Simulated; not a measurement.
# BFH5NSi: inputs that go wrong

Aim: try 3 inputs for BFH5NSi as typed, read how each ends, and find what has to change.

Computed with an electronic-structure code, Gaussian basis. Level: the settings change from run to run.

## Step 1: The molecule

An earlier PBE0-D4 in a triple-zeta def2 set relaxation fixed the geometry.

9 atoms, charge 0, spin multiplicity 1.

Atoms are counted from 1 here; the program's logs count them from 0.

Bond lengths: N1–B2 1.391 Å, N1–H5 1.008 Å, N1–H6 1.004 Å, B2–F3 1.343 Å, B2–Si4 2.031 Å, Si4–H7 1.489 Å, Si4–H8 1.489 Å, Si4–H9 1.491 Å. Angles: B2–N1–H5 122.6°, B2–N1–H6 122.9°, H5–N1–H6 114.5°, N1–B2–F3 117.7°, N1–B2–Si4 122.7°, F3–B2–Si4 119.6°, B2–Si4–H7 111.1°, B2–Si4–H8 111.2°, B2–Si4–H9 110.7°, H7–Si4–H8 107.8°, H7–Si4–H9 108.0°, H8–Si4–H9 108.0°.

## Step 2: Input 1

Contents of in.yaml:

```yaml
crystal:
  periodic: [false, false, false]
  atoms:
    - {symbol: N, position_ang: [0.617189, 1.527854, -0.429675]}
    - {symbol: B, position_ang: [0.591836, 0.083821, -0.514017]}
    - {symbol: F, position_ang: [1.607940, -0.445639, -1.180370]}
    - {symbol: Si, position_ang: [-0.710686, -1.109023, 0.535524]}
    - {symbol: H, position_ang: [1.226415, 2.045953, -0.954909]}
    - {symbol: H, position_ang: [-0.095003, 2.059655, 0.102155]}
    - {symbol: H, position_ang: [-1.477100, -1.941048, -0.439572]}
    - {symbol: H, position_ang: [-0.012419, -1.914495, 1.467214]}
    - {symbol: H, position_ang: [-1.660796, -0.240085, 1.329111]}
basis:
  gaussian: {orbitals: def2-mTZVP}
magnetization: {spin_polarized: true, initial_magnetization: 1}
hamiltonian: {xc: {name: B3LYP5}}
accuracy: high
```

Started as:

```console
$ dft run in.yaml --threads 2 --pin off --events-out ev --progress --plain --max-ram 4352MiB
```

What it wrote:

```text
Error: a molecule whose nuclei and cores have a total charge of 40 cannot have a net charge of 0 together with 1 unpaired electrons
```

Wall time 0.05 s (2 threads of Arm Neoverse V2, shared host).

**Diagnosis.** The program refused the input. The number of unpaired electrons doesn't fit the electron count. Its coordinates are also moved off the relaxed structure. Fix: make charge and initial_magnetization agree: an even electron count takes an even number of unpaired electrons.

## Step 3: Input 2

Contents of in.yaml:

```yaml
crystal:
  periodic: [true, true, true]
  atoms:
    - {symbol: N, position_ang: [0.573750, 1.486291, -0.437476]}
    - {symbol: B, position_ang: [0.625213, 0.096376, -0.469445]}
    - {symbol: F, position_ang: [1.592837, -0.476349, -1.204614]}
    - {symbol: Si, position_ang: [-0.693105, -1.074014, 0.538471]}
    - {symbol: H, position_ang: [1.228100, 2.065449, -0.940358]}
    - {symbol: H, position_ang: [-0.115755, 1.994775, 0.086309]}
    - {symbol: H, position_ang: [-1.468532, -1.934978, -0.396991]}
    - {symbol: H, position_ang: [0.008292, -1.965654, 1.502935]}
    - {symbol: H, position_ang: [-1.662199, -0.238096, 1.304169]}
basis:
  gaussian: {orbitals: 6-31G}
hamiltonian: {xc: {name: B2PLYP}}
output: {forces: true}
```

The command is unchanged.

What it wrote:

```text
Error: YAML parse error: error: line 2 column 3: crystal: missing field `lattice` (a structure is typed as `lattice` and `atoms`, a molecule's as `atoms` in Å alone, or read from a run's directory, `checkpoint`)
 --> <input>:2:3
  |
1 | crystal:
2 |   periodic: [true, true, true]
  |   ^ crystal: missing field `lattice` (a structure is typed as `lattice` and `atoms`, a molecule's as `atoms` in Å alone, or read from a run's directory, `checkpoint`)
3 |   atoms:
4 |     - {symbol: N, position_ang: [0.573750, 1.486291, -0.437476]}
  |
```

It took 0.05 s on 2 threads of Arm Neoverse V2, shared host.

**Diagnosis.** The program refused the input. The molecule is marked periodic without a cell. Cure: set periodic to false, or give a lattice.

## Step 4: Input 3

Contents of in.yaml:

```yaml
crystal:
  periodic: [false, false, false]
  atoms:
    - {symbol: N, position_ang: [0.344250, 1.040404, -0.262486]}
    - {symbol: B, position_ang: [0.437649, 0.057825, -0.281667]}
    - {symbol: F, position_ang: [0.955702, -0.285810, -0.722768]}
    - {symbol: Si, position_ang: [-0.485173, -0.644408, 0.323082]}
    - {symbol: H, position_ang: [0.859670, 1.239270, -0.564215]}
    - {symbol: H, position_ang: [-0.081029, 1.396343, 0.051785]}
    - {symbol: H, position_ang: [-1.027972, -1.160987, -0.277893]}
    - {symbol: H, position_ang: [0.004975, -1.375958, 1.052054]}
    - {symbol: H, position_ang: [-0.997319, -0.166667, 0.782501]}
basis:
  gaussian: {orbitals: x2c-TZVPPall, nuclear_model: gaussian}
hamiltonian: {xc: {name: wB97}}
```

The command is unchanged.

What it wrote, cut to the lines that bear on the results:

```text
Functional definition: wB97
  name "wB97"
  cite "Chai & Head-Gordon, J. Chem. Phys. 128, 084106 (2008) doi:10.1063/1.2834918"
  cite "Becke, J. Chem. Phys. 107, 8554 (1997) doi:10.1063/1.475007"
[...]
  # The coefficients of nought are those of the uniform gas.
[...]
      + integral(e_c_pw_opposite_spin*poly(b97_u_opposite, 1, cos1, cos2, cos3, cos4))
1078 factors; their error is unknown
365 factors; integrals over basis functions are off by at most 1.5e-5 eV
[...]
mean field -12775.94844787 eV, -469.5074456104 hartree, gradient 3.5e-5 eV, S^2 0.000000; 0 other end points of the search recorded, 0 dependent functions left out
reference -12775.94843718 eV, -469.5074452176 hartree; 20, 20 occupied and 185, 185 virtual orbitals, 1078 factors
Total energy: -12775.94843718 eV, -469.5074452176 hartree
Relativity: scalar
```

Wall time 7 s (2 threads of Arm Neoverse V2, shared host); peak memory 0.36 GiB.

What is wrong: It ended without an error, which proves nothing about the input. The geometry is squeezed well below its size. The shortest distance is 0.63 Å (N1–H5), against 1.00 Å in the relaxed molecule. Its energy is no property of the relaxed molecule. Cure: use the relaxed coordinates.

## Step 5: Summary

```tsv
input	level	ended	cause	time
1	B3LYP5/def2-mTZVP	refused	the number of unpaired electrons doesn't fit the electron count	0.05 s
2	B2PLYP/6-31G	refused	the molecule is marked periodic without a cell	0.05 s
3	wB97/x2c-TZVPPall	converged	the geometry is squeezed well below its size	7 s
```

2 refused, 1 converged. A refusal costs next to no computing time. The dangerous case is the input that converges on a wrong geometry, charge, spin, basis or grid: often only a look at the input shows it.
